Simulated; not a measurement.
# Cu: energies, forces and stress near the listed structure, part 2 of 2

A set of self-consistent runs on Cu under moves of single atoms, further strains and shifts, swapped elements, distortions that keep the symmetry, other functionals, to map its energy surface near the listed cell.

DFT PBE, scalar-relativistic, plane waves, PAW. The steps go on from the part before.

## 6. A distortion that keeps the symmetry

Against the listed cell: strain xx, yy, zz, yz, xz, xy = -1.3, -1.3, -1.3, +0.0, +0.0, +0.0 %.

Contents of input.yaml:

```yaml
crystal:
  lattice:
    - [0.0, 1.784345925, 1.784345925]
    - [1.784345925, 0.0, 1.784345925]
    - [1.784345925, 1.784345925, 0.0]
  atoms:
    - { symbol: Cu, position: [0.0, 0.0, 0.0] }
basis:
  ecutwfc: 420
kpoints:
  mp_grid: { grid: [20, 20, 20] }
hamiltonian:
  xc: pbe
scf:
  occupations: { method: gaussian, width: 0.1 }
output:
  forces: true
  stress: true
  eigenvalues: true
```

The log of the run:

```text
Warning: RAYON_NUM_THREADS=1 ignored (pool sized by the plan → 1); use --threads N
[... 8 set-up lines as earlier in the session ...]
Crystal: 1 atoms, lattice volume = 11.362 Å³
Basis set: ecut = 420 eV, 229 PW (Γ), exchange–correlation on 36×36×36 points (8 copies of the dense FFT grid, shifted against one another)
Bands: 14, of which v1, the nominal top of the filled ones, is band 10 counted from 1 (9 counted from 0)
[... 2 set-up lines as earlier in the session ...]
k-points: 256 of 8000
[... 6 set-up lines as earlier in the session ...]
SCF iter   1: F=—  HF=-6625.161384 eV  |F-HF|=—  |Δ(HF+E_count)|=         —  Δρ=1.38e-3  dr2=1.11e-4  ethr=1.77e-3  ⟨swp⟩=5.3  Hψ=17961  notcnv=0
preconditioner: auto → none  [metal: Δε(μ)=0.062 eV  Ē_g=17.502 eV  σ=0.100 eV  W_gap=0.32  n_scr=0 (ndim 8)  ℏωp=36.5 eV  f_vac=0.000  D(μ)=0.26/eV (n_scr^D=0)]
SCF iter   2: F=—  HF=-6625.161482 eV  |F-HF|=—  |Δ(HF+E_count)|=   9.82e-5  Δρ=3.92e-4  dr2=4.02e-6  ethr=5.86e-7  ⟨swp⟩=2.2  Hψ=7452  notcnv=0
SCF iter   3: F=—  HF=-6625.161494 eV  |F-HF|=—  |Δ(HF+E_count)|=   1.15e-5  Δρ=1.75e-4  dr2=1.24e-6  ethr=2.12e-8  ⟨swp⟩=2.5  Hψ=5725  notcnv=0
iter 4 did not close the SCF: its close was put off for the readings that it lacked (scf_convergence_deferred on its scf_iter line)
SCF iter   4: F=-6625.161496 eV  HF=-6625.161496 eV  |F-HF|=6.91e-9  |Δ(HF+E_count)|=   2.11e-6  Δρ=1.34e-5  dr2=4.36e-9  ethr=6.50e-9  ⟨swp⟩=2.2  Hψ=4647  notcnv=0
iter 5 did not close the SCF: its close was put off for the readings that it lacked (scf_convergence_deferred on its scf_iter line)
SCF iter   5: F=-6625.161496 eV  HF=-6625.161496 eV  |F-HF|=2.08e-10  |Δ(HF+E_count)|=   1.34e-8  Δρ=1.90e-6  dr2=7.95e-11  ethr=2.29e-11  ⟨swp⟩=2.0  Hψ=5675  notcnv=0
SCF iter   6: F=-6625.161496 eV  HF=-6625.161496 eV  |F-HF|=9.09e-13  |Δ(HF+E_count)|=  2.56e-10  Δρ=8.55e-8  dr2=3.90e-13  ethr=1.00e-12  ⟨swp⟩=2.0  Hψ=10543  notcnv=0
SCF 1 converged in 6 iterations: F = -6625.161496 eV  dr2 = 3.90e-13
SCF converged after 6 iterations
Free energy (F): -6625.161496 eV
Harris-Foulkes:  -6625.161496 eV  (|F-HF|=9.09e-13)
Internal energy: -6625.160183 eV  (E = F + TS)
E sigma→0 (E₀):  -6625.160839 eV
Entropy (-TS):   -0.001313 eV (-1.313 meV/atom)
Fermi energy:    17.600586 eV
--- Per-component energies (eV) ---
  E_band       = -345.215679
  E_kinetic    = 300.480433
  E_local      = -3978.796267  (includes V_loc(G=0)·N_el)
  E_nonlocal   = 389.317328
  E_hartree    = 1755.317273
  E_xc         = -89.949289
  E_vxc        = -116.107549  (∫ρ·V_xc dr)
  E_paw        = -1662.300687  (= ΣΔE_a)
  E_vpaw       = -450.744369  (= ΣTr[D̂ρ^β])
  E_aug_tail   = 0.000249  (compensation charges beyond the density's cutoff)
  E_ewald      = -3339.229223
  E_smearing   = -0.001313  (= −TS)
  E_closure    = 0.000000  (closes the sum)
  Σ components = -6625.161496   (vs F -6625.161496, Δ=0.00e0)
--- Forces (eV/Å), atoms counted from 1 ---
  atom   1  Cu    -0.00000000     0.00000000     0.00000000
  max |Σ_I F_I| component: 1.81e-31 eV/Å
--- Stress (GPa, compression-positive) ---
        8.152126       0.000000       0.000000
        0.000000       8.152126       0.000000
        0.000000       0.000000       8.152126
  P = ⅓ Tr σ = 8.1521 GPa (81.521 kbar)
--- Band table (eV; the first three rows and the last of 256) ---
  k-point 0: bands = ["-95.0526", "-52.3545", "-52.3545", "-52.3545", "7.9065", "14.4961", "14.4961", "14.4961", "15.3814", "15.3814", "40.5372", "43.3364", "43.3364", "43.3364"]
  k-point 1: bands = ["-95.0522", "-52.3575", "-52.3549", "-52.3549", "8.0005", "14.4750", "14.5148", "14.5148", "15.3738", "15.3738", "40.0643", "42.0692", "43.0282", "43.0282"]
  k-point 2: bands = ["-95.0510", "-52.3665", "-52.3562", "-52.3562", "8.2797", "14.4162", "14.5650", "14.5650", "15.3567", "15.3567", "38.0773", "41.3495", "42.4322", "42.4322"]
  k-point 255: bands = ["-95.0307", "-52.4378", "-52.4378", "-52.4029", "13.2868", "13.9407", "13.9407", "15.3329", "16.1472", "23.9466", "23.9466", "26.1106", "26.7298", "46.3602"]
```

It took 1.7 s on 1 thread of an x86-64 CPU, shared host; peak memory 0.37 GiB.

## 7. A change within a subgroup

The change: strain xx, yy, zz, yz, xz, xy = +5.3, +2.3, +2.3, +0.0, +0.0, +0.0 %.

Contents of input.yaml:

```yaml
crystal:
  lattice:
    - [0.0, 1.849162875, 1.849162875]
    - [1.903387875, 0.0, 1.849162875]
    - [1.903387875, 1.849162875, 0.0]
  atoms:
    - { symbol: Cu, position: [0.0, 0.0, 0.0] }
basis:
  ecutwfc: 420
kpoints:
  mp_grid: { grid: [16, 16, 16] }
hamiltonian:
  xc: pbe
scf:
  occupations: { method: gaussian, width: 0.1 }
output:
  forces: true
  stress: true
  eigenvalues: true
```

The log of the run:

```text
Warning: RAYON_NUM_THREADS=1 ignored (pool sized by the plan → 1); use --threads N
[... 8 set-up lines as earlier in the session ...]
Crystal: 1 atoms, lattice volume = 13.017 Å³
Basis set: ecut = 420 eV, 267 PW (Γ), exchange–correlation on 36×36×36 points (8 copies of the dense FFT grid, shifted against one another)
Bands: 14, of which v1, the nominal top of the filled ones, is band 10 counted from 1 (9 counted from 0)
Symmetry: 16 space group operations
Space group: I4/mmm (ITA 139), of the structure as read, at distance tolerance 2.4e-5 Å
k-points: 349 of 4096
[... 6 set-up lines as earlier in the session ...]
SCF iter   1: F=—  HF=-6625.139773 eV  |F-HF|=—  |Δ(HF+E_count)|=         —  Δρ=6.01e-4  dr2=7.90e-6  ethr=1.77e-3  ⟨swp⟩=5.2  Hψ=24026  notcnv=0
preconditioner: auto → none  [metal: Δε(μ)=0.017 eV  Ē_g=15.926 eV  σ=0.100 eV  W_gap=0.09  n_scr=0 (ndim 8)  ℏωp=34.1 eV  f_vac=0.000  D(μ)=0.29/eV (n_scr^D=0)]
SCF iter   2: F=—  HF=-6625.139878 eV  |F-HF|=—  |Δ(HF+E_count)|=   1.05e-4  Δρ=3.48e-4  dr2=4.11e-6  ethr=4.16e-8  ⟨swp⟩=3.0  Hψ=13170  notcnv=0
SCF iter   3: F=—  HF=-6625.139886 eV  |F-HF|=—  |Δ(HF+E_count)|=   8.67e-6  Δρ=1.36e-4  dr2=4.29e-7  ethr=2.16e-8  ⟨swp⟩=2.0  Hψ=6636  notcnv=0
iter 4 did not close the SCF: its close was put off for the readings that it lacked (scf_convergence_deferred on its scf_iter line)
SCF iter   4: F=-6625.139888 eV  HF=-6625.139888 eV  |F-HF|=2.13e-8  |Δ(HF+E_count)|=   2.03e-6  Δρ=1.54e-5  dr2=5.92e-9  ethr=2.26e-9  ⟨swp⟩=2.0  Hψ=6448  notcnv=0
iter 5 did not close the SCF: its close was put off for the readings that it lacked (scf_convergence_deferred on its scf_iter line)
SCF iter   5: F=-6625.139888 eV  HF=-6625.139888 eV  |F-HF|=9.48e-10  |Δ(HF+E_count)|=   2.69e-8  Δρ=1.61e-6  dr2=6.03e-11  ethr=3.12e-11  ⟨swp⟩=2.0  Hψ=6740  notcnv=0
SCF iter   6: F=-6625.139888 eV  HF=-6625.139888 eV  |F-HF|=9.09e-12  |Δ(HF+E_count)|=  1.46e-10  Δρ=9.56e-8  dr2=8.81e-13  ethr=1.00e-12  ⟨swp⟩=2.0  Hψ=16105  notcnv=0
SCF 1 converged in 6 iterations: F = -6625.139888 eV  dr2 = 8.81e-13
SCF converged after 6 iterations
Free energy (F): -6625.139888 eV
Harris-Foulkes:  -6625.139888 eV  (|F-HF|=9.09e-12)
Internal energy: -6625.138459 eV  (E = F + TS)
E sigma→0 (E₀):  -6625.139174 eV
Entropy (-TS):   -0.001429 eV (-1.429 meV/atom)
Fermi energy:    14.739319 eV
--- Per-component energies (eV) ---
  E_band       = -392.361140
  E_kinetic    = 298.845067
  E_local      = -4228.334105  (includes V_loc(G=0)·N_el)
  E_nonlocal   = 391.159855
  E_hartree    = 1857.432787
  E_xc         = -88.741248
  E_vxc        = -114.457083  (∫ρ·V_xc dr)
  E_paw        = -1664.260979  (= ΣΔE_a)
  E_vpaw       = -454.440763  (= ΣTr[D̂ρ^β])
  E_aug_tail   = 0.000245  (compensation charges beyond the density's cutoff)
  E_ewald      = -3191.240081
  E_smearing   = -0.001429  (= −TS)
  E_closure    = 0.000000  (closes the sum)
  Σ components = -6625.139888   (vs F -6625.139888, Δ=0.00e0)
--- Forces (eV/Å), atoms counted from 1 ---
  atom   1  Cu    -0.00000000    -0.00000000     0.00000000
  max |Σ_I F_I| component: 2.81e-31 eV/Å
--- Stress (GPa, compression-positive) ---
      -10.438336      -0.000000       0.000000
       -0.000000      -9.159559      -0.000000
        0.000000      -0.000000      -9.159559
  P = ⅓ Tr σ = -9.5858 GPa (-95.858 kbar)
--- Band table (eV; the first three rows and the last of 349) ---
  k-point 0: bands = ["-97.5697", "-54.9030", "-54.9030", "-54.9023", "6.0842", "11.9717", "12.0985", "12.0985", "12.7069", "12.8304", "36.6041", "38.3657", "38.3813", "38.3813"]
  k-point 1: bands = ["-97.5694", "-54.9056", "-54.9034", "-54.9029", "6.2172", "11.9767", "12.0913", "12.1218", "12.7000", "12.8195", "35.4835", "37.2428", "37.9275", "37.9880"]
  k-point 2: bands = ["-97.5685", "-54.9136", "-54.9044", "-54.9044", "6.6110", "11.9461", "12.1105", "12.1807", "12.6925", "12.7972", "32.4893", "36.9196", "37.2057", "37.3066"]
  k-point 348: bands = ["-97.5580", "-54.9547", "-54.9547", "-54.9290", "11.0672", "11.6374", "11.6374", "12.7305", "13.4354", "20.6254", "20.6254", "22.7819", "22.8371", "40.8942"]
```

It took 2.1 s on 1 thread of an x86-64 CPU, shared host; peak memory 0.37 GiB.

## 8. A change within a subgroup

The change: strain xx, yy, zz, yz, xz, xy = +3.7, +5.2, +3.7, +0.0, +0.0, +0.0 %.

Changes to input.yaml since step 7:

```diff
@@ -2,5 +2,5 @@
   lattice:
-    - [0.0, 1.849162875, 1.849162875]
-    - [1.903387875, 0.0, 1.849162875]
-    - [1.903387875, 1.849162875, 0.0]
+    - [0.0, 1.902014175, 1.874901675]
+    - [1.874901675, 0.0, 1.874901675]
+    - [1.874901675, 1.902014175, 0.0]
   atoms:
```

The log of the run:

```text
Warning: RAYON_NUM_THREADS=1 ignored (pool sized by the plan → 1); use --threads N
[... 8 set-up lines as earlier in the session ...]
Crystal: 1 atoms, lattice volume = 13.372 Å³
Basis set: ecut = 420 eV, 267 PW (Γ), exchange–correlation on 36×36×36 points (8 copies of the dense FFT grid, shifted against one another)
Bands: 14, of which v1, the nominal top of the filled ones, is band 10 counted from 1 (9 counted from 0)
[... 2 set-up lines as earlier in the session ...]
k-points: 349 of 4096
[... 6 set-up lines as earlier in the session ...]
SCF iter   1: F=—  HF=-6625.116586 eV  |F-HF|=—  |Δ(HF+E_count)|=         —  Δρ=7.84e-4  dr2=2.94e-5  ethr=1.77e-3  ⟨swp⟩=5.3  Hψ=24054  notcnv=0
preconditioner: auto → none  [metal: Δε(μ)=0.039 eV  Ē_g=15.617 eV  σ=0.100 eV  W_gap=0.21  n_scr=8 (ndim 8)  ℏωp=33.7 eV  f_vac=0.000  D(μ)=0.32/eV (n_scr^D=0)  sad-step TF]
SCF iter   2: F=—  HF=-6625.116673 eV  |F-HF|=—  |Δ(HF+E_count)|=   8.66e-5  Δρ=3.49e-4  dr2=3.25e-6  ethr=1.55e-7  ⟨swp⟩=2.8  Hψ=12094  notcnv=0
SCF iter   3: F=—  HF=-6625.116682 eV  |F-HF|=—  |Δ(HF+E_count)|=   9.04e-6  Δρ=1.73e-4  dr2=8.26e-7  ethr=1.71e-8  ⟨swp⟩=2.0  Hψ=6599  notcnv=0
iter 4 did not close the SCF: its close was put off for the readings that it lacked (scf_convergence_deferred on its scf_iter line)
SCF iter   4: F=-6625.116685 eV  HF=-6625.116685 eV  |F-HF|=2.55e-9  |Δ(HF+E_count)|=   3.13e-6  Δρ=5.28e-6  dr2=1.05e-9  ethr=4.35e-9  ⟨swp⟩=2.0  Hψ=6458  notcnv=0
iter 5 did not close the SCF: its close was put off for the readings that it lacked (scf_convergence_deferred on its scf_iter line)
SCF iter   5: F=-6625.116685 eV  HF=-6625.116685 eV  |F-HF|=2.08e-10  |Δ(HF+E_count)|=  1.74e-10  Δρ=2.82e-6  dr2=2.84e-10  ethr=5.50e-12  ⟨swp⟩=2.0  Hψ=7799  notcnv=0
SCF iter   6: F=-6625.116685 eV  HF=-6625.116685 eV  |F-HF|=1.82e-12  |Δ(HF+E_count)|=  3.53e-10  Δρ=9.41e-8  dr2=3.70e-13  ethr=1.50e-12  ⟨swp⟩=2.0  Hψ=15933  notcnv=0
SCF 1 converged in 6 iterations: F = -6625.116685 eV  dr2 = 3.70e-13
SCF converged after 6 iterations
Free energy (F): -6625.116685 eV
Harris-Foulkes:  -6625.116685 eV  (|F-HF|=1.82e-12)
Internal energy: -6625.115092 eV  (E = F + TS)
E sigma→0 (E₀):  -6625.115889 eV
Entropy (-TS):   -0.001593 eV (-1.593 meV/atom)
Fermi energy:    14.207178 eV
--- Per-component energies (eV) ---
  E_band       = -400.993228
  E_kinetic    = 298.573350
  E_local      = -4276.824835  (includes V_loc(G=0)·N_el)
  E_nonlocal   = 391.559428
  E_hartree    = 1877.520412
  E_xc         = -88.518864
  E_vxc        = -114.152913  (∫ρ·V_xc dr)
  E_paw        = -1664.660206  (= ΣΔE_a)
  E_vpaw       = -455.189307  (= ΣTr[D̂ρ^β])
  E_aug_tail   = 0.000242  (compensation charges beyond the density's cutoff)
  E_ewald      = -3162.764619
  E_smearing   = -0.001593  (= −TS)
  E_closure    = -0.000000  (closes the sum)
  Σ components = -6625.116685   (vs F -6625.116685, Δ=0.00e0)
--- Forces (eV/Å), atoms counted from 1 ---
  atom   1  Cu     0.00000000     0.00000000     0.00000000
  max |Σ_I F_I| component: 9.86e-32 eV/Å
--- Stress (GPa, compression-positive) ---
      -11.726047       0.000000       0.000000
        0.000000     -12.119285       0.000000
        0.000000       0.000000     -11.726047
  P = ⅓ Tr σ = -11.8571 GPa (-118.571 kbar)
--- Band table (eV; the first three rows and the last of 349) ---
  k-point 0: bands = ["-98.0305", "-55.3688", "-55.3688", "-55.3678", "5.7569", "11.5669", "11.6272", "11.6272", "12.2635", "12.3212", "35.8553", "37.4370", "37.4393", "37.4393"]
  k-point 1: bands = ["-98.0302", "-55.3711", "-55.3692", "-55.3684", "5.8873", "11.5657", "11.6266", "11.6498", "12.2560", "12.3118", "34.6705", "36.4026", "37.0142", "37.0412"]
  k-point 2: bands = ["-98.0294", "-55.3781", "-55.3702", "-55.3696", "6.2736", "11.5142", "11.6687", "11.7061", "12.2450", "12.2938", "31.6795", "36.1495", "36.2982", "36.3470"]
  k-point 348: bands = ["-98.0210", "-55.4292", "-55.3930", "-55.3930", "10.0410", "10.4486", "12.7547", "12.8856", "12.8856", "15.6199", "20.2928", "26.5637", "26.5637", "30.7830"]
```

Wall time 3.8 s (1 thread of an x86-64 CPU, shared host); peak memory 0.39 GiB.

## 9. One element swapped, cell strained: Cu → Zn, first probe

Against the listed cell: Zn takes all sites of Cu, and lengths are scaled by 0.955 as a first guess of the size; strain xx, yy, zz, yz, xz, xy = -3.1, -3.1, -3.1, +0.0, +0.0, +0.0 %.

Contents of input.yaml:

```yaml
crystal:
  lattice:
    - [0.0, 1.6717173136, 1.6717173136]
    - [1.6717173136, 0.0, 1.6717173136]
    - [1.6717173136, 1.6717173136, 0.0]
  atoms:
    - { symbol: Zn, position: [0.0, 0.0, 0.0] }
basis:
  ecutwfc: 420
kpoints:
  mp_grid: { grid: [10, 10, 10] }
hamiltonian:
  xc: pbe
scf:
  occupations: { method: gaussian, width: 0.1 }
output:
  forces: true
  stress: true
  eigenvalues: true
```

The log of the run:

```text
[... 29 lines left out ...]
SCF 1 converged in 6 iterations: F = -3317.707621 eV  dr2 = 2.78e-12
SCF converged after 6 iterations
Free energy (F): -3317.707621 eV
Harris-Foulkes:  -3317.707621 eV  (|F-HF|=2.73e-12)
Internal energy: -3317.706379 eV  (E = F + TS)
E sigma→0 (E₀):  -3317.707000 eV
Entropy (-TS):   -0.001242 eV (-1.242 meV/atom)
Fermi energy:    21.053702 eV
--- Per-component energies (eV) ---
  E_band       = 140.782194
  E_kinetic    = 138.432686
  E_local      = -1196.240561  (includes V_loc(G=0)·N_el)
  E_nonlocal   = 608.188826
  E_hartree    = 516.372321
  E_xc         = -142.488367
  E_vxc        = -58.990131  (∫ρ·V_xc dr)
  E_paw        = -1820.238888  (= ΣΔE_a)
  E_vpaw       = -383.352874  (= ΣTr[D̂ρ^β])
  E_aug_tail   = -0.000405  (compensation charges beyond the density's cutoff)
  E_ewald      = -1421.731990
  E_smearing   = -0.001242  (= −TS)
  E_closure    = -0.000000  (closes the sum)
  Σ components = -3317.707621   (vs F -3317.707621, Δ=0.00e0)
--- Forces (eV/Å), atoms counted from 1 ---
  atom   1  Zn     0.00000000     0.00000000    -0.00000000
  max |Σ_I F_I| component: 1.36e-31 eV/Å
--- Stress (GPa, compression-positive) ---
      117.626316      -0.000000      -0.000000
       -0.000000     117.626316      -0.000000
       -0.000000       0.000000     117.626316
  P = ⅓ Tr σ = 117.6263 GPa (1176.263 kbar)
--- Band table (eV; the first three rows and the last of 47) ---
  k-point 0: bands = ["5.3572", "10.9337", "10.9337", "10.9337", "11.8520", "11.8520", "42.0453", "45.7029", "45.7029", "45.7029"]
  k-point 1: bands = ["5.7794", "10.8615", "11.0071", "11.0071", "11.8280", "11.8280", "39.3427", "43.1838", "44.5213", "44.5213"]
  k-point 2: bands = ["6.9626", "10.7586", "11.1166", "11.1166", "11.8572", "11.8572", "33.4824", "42.4773", "43.2197", "43.2197"]
  k-point 46: bands = ["9.7591", "10.1148", "10.9829", "11.9304", "12.6712", "21.6144", "24.9193", "25.2191", "27.4035", "45.4060"]
```

Run time: 0.39 s. Hardware: 1 thread of an x86-64 CPU, shared host; peak memory 0.31 GiB.

## 10. One element swapped, cell strained: Cu → Zn

Changes to input.yaml since step 9:

```diff
@@ -10,3 +10,3 @@
 kpoints:
-  mp_grid: { grid: [10, 10, 10] }
+  mp_grid: { grid: [22, 22, 22] }
 hamiltonian:
```

The log of the run:

```text
Warning: RAYON_NUM_THREADS=1 ignored (pool sized by the plan → 1); use --threads N
[... 2 set-up lines as earlier in the session ...]
Pseudopotential: Zn, paw, valence charge 12, recommended cutoff 420 eV (normal), Zn.paw
[... 5 set-up lines as earlier in the session ...]
Crystal: 1 atoms, lattice volume = 9.344 Å³
Basis set: ecut = 420 eV, 169 PW (Γ), exchange–correlation on 32×32×32 points (8 copies of the dense FFT grid, shifted against one another)
Bands: 10, of which v1, the nominal top of the filled ones, is band 6 counted from 1 (5 counted from 0)
[... 1 set-up line as earlier in the session ...]
Space group: Fm-3m (ITA 225), of the structure as read, at distance tolerance 2.1e-5 Å
k-points: 328 of 10648
Non-local potential: Zn, projectors of the file, l = 0: 2, l = 1: 2, l = 2: 3, l = 3: 1
[... 1 set-up line as earlier in the session ...]
PAW one-centre angular grid: Zn, 590 points (default); XC on 64 Gauss nodes
[... 3 set-up lines as earlier in the session ...]
SCF iter   1: F=—  HF=-3317.709770 eV  |F-HF|=—  |Δ(HF+E_count)|=         —  Δρ=5.32e-3  dr2=7.90e-4  ethr=1.77e-3  ⟨swp⟩=5.1  Hψ=22289  notcnv=0
preconditioner: auto → none  [metal: Δε(μ)=0.068 eV  Ē_g=22.545 eV  σ=0.100 eV  W_gap=0.37  n_scr=0 (ndim 8)  ℏωp=42.1 eV  f_vac=0.000  D(μ)=0.20/eV (n_scr^D=0)]
SCF iter   2: F=—  HF=-3317.710189 eV  |F-HF|=—  |Δ(HF+E_count)|=   4.19e-4  Δρ=1.28e-3  dr2=9.08e-5  ethr=6.58e-6  ⟨swp⟩=2.4  Hψ=8134  notcnv=0
SCF iter   3: F=—  HF=-3317.710165 eV  |F-HF|=—  |Δ(HF+E_count)|=   2.42e-5  Δρ=1.29e-3  dr2=3.98e-5  ethr=7.57e-7  ⟨swp⟩=2.0  Hψ=5249  notcnv=0
SCF iter   4: F=—  HF=-3317.710166 eV  |F-HF|=—  |Δ(HF+E_count)|=   1.15e-6  Δρ=5.16e-4  dr2=6.36e-6  ethr=3.32e-7  ⟨swp⟩=1.3  Hψ=3731  notcnv=0
SCF iter   5: F=—  HF=-3317.710168 eV  |F-HF|=—  |Δ(HF+E_count)|=   2.68e-6  Δρ=1.05e-4  dr2=2.66e-7  ethr=5.30e-8  ⟨swp⟩=2.0  Hψ=4917  notcnv=0
SCF iter   6: F=-3317.710169 eV  HF=-3317.710169 eV  |F-HF|=6.05e-10  |Δ(HF+E_count)|=   1.33e-7  Δρ=1.08e-5  dr2=2.91e-9  ethr=8.33e-10  ⟨swp⟩=5.8  Hψ=15454  notcnv=0
SCF 1 converged in 6 iterations: F = -3317.710169 eV  dr2 = 2.91e-9
SCF converged after 6 iterations
Free energy (F): -3317.710169 eV
Harris-Foulkes:  -3317.710169 eV  (|F-HF|=6.05e-10)
Internal energy: -3317.709174 eV  (E = F + TS)
E sigma→0 (E₀):  -3317.709671 eV
Entropy (-TS):   -0.000995 eV (-0.995 meV/atom)
Fermi energy:    20.917044 eV
--- Per-component energies (eV) ---
  E_band       = 140.621595
  E_kinetic    = 138.404716
  E_local      = -1196.051355  (includes V_loc(G=0)·N_el)
  E_nonlocal   = 608.158647
  E_hartree    = 516.247882
  E_xc         = -142.462653
  E_vxc        = -58.965684  (∫ρ·V_xc dr)
  E_paw        = -1820.274016  (= ΣΔE_a)
  E_vpaw       = -383.418074  (= ΣTr[D̂ρ^β])
  E_aug_tail   = -0.000405  (compensation charges beyond the density's cutoff)
  E_ewald      = -1421.731990
  E_smearing   = -0.000995  (= −TS)
  E_closure    = 0.000000  (closes the sum)
  Σ components = -3317.710169   (vs F -3317.710169, Δ=0.00e0)
--- Forces (eV/Å), atoms counted from 1 ---
  atom   1  Zn    -0.00000000    -0.00000000    -0.00000000
  max |Σ_I F_I| component: 2.38e-31 eV/Å
--- Stress (GPa, compression-positive) ---
      116.136593       0.000000       0.000000
        0.000000     116.136593       0.000000
       -0.000000       0.000000     116.136593
  P = ⅓ Tr σ = 116.1366 GPa (1161.366 kbar)
--- Band table (eV; the first three rows and the last of 328) ---
  k-point 0: bands = ["5.3557", "10.9179", "10.9179", "10.9179", "11.8363", "11.8363", "42.0434", "45.7023", "45.7023", "45.7023"]
  k-point 1: bands = ["5.4438", "10.9017", "10.9345", "10.9345", "11.8301", "11.8301", "41.6150", "44.2955", "45.3354", "45.3354"]
  k-point 2: bands = ["5.7054", "10.8572", "10.9798", "10.9798", "11.8154", "11.8154", "39.8274", "43.2766", "44.6570", "44.6570"]
  k-point 327: bands = ["9.8229", "10.3057", "10.7016", "11.8504", "12.6539", "22.4511", "23.9573", "25.4108", "27.0181", "47.1676"]
```

Run time: 2.4 s. Hardware: 1 thread of an x86-64 CPU, shared host; peak memory 0.36 GiB.

## 11. All points side by side

What follows sums up all 2 parts.

| step | case | energy (meV/atom) | pressure (GPa) | largest force (eV/Å) | gap on the mesh (eV) |
| --- | --- | --- | --- | --- | --- |
| 2 | one atom moved | +0.0 | 1.9 | 0.00 | 0.00 |
| 3 | a distortion that keeps the symmetry | +44.1* | 15.7 | 0.00 | 0.00 |
| 4 | another functional, on a distorted cell: r2SCAN | n/a | -16.1 | 0.00 | 0.00 |
| 5 | one atom moved | -0.0 | 1.9 | 0.00 | 0.00 |
| 6 | a distortion that keeps the symmetry | +12.8* | 8.2 | 0.00 | 0.00 |
| 7 | a change within a subgroup | +34.5* | -9.6 | 0.00 | 0.00 |
| 8 | a change within a subgroup | +57.8* | -11.9 | 0.00 | 0.00 |
| 10 | one element swapped, cell strained: Cu → Zn | n/a | 116.1 | 0.00 | 0.00 |

Energies are counted from step 2, with the smearing taken to zero; a star marks another k mesh, which can shift energies by itself, so starred rows don't rank against the others. Other atoms or functionals have another zero of energy (n/a). A gap of 0.00 means none on the mesh at this level.

**Reading.** With one atom in the cell, moving it shifts the whole crystal, so no force arises from that. The distorted cells of the listed formula and level show no gap on the mesh.
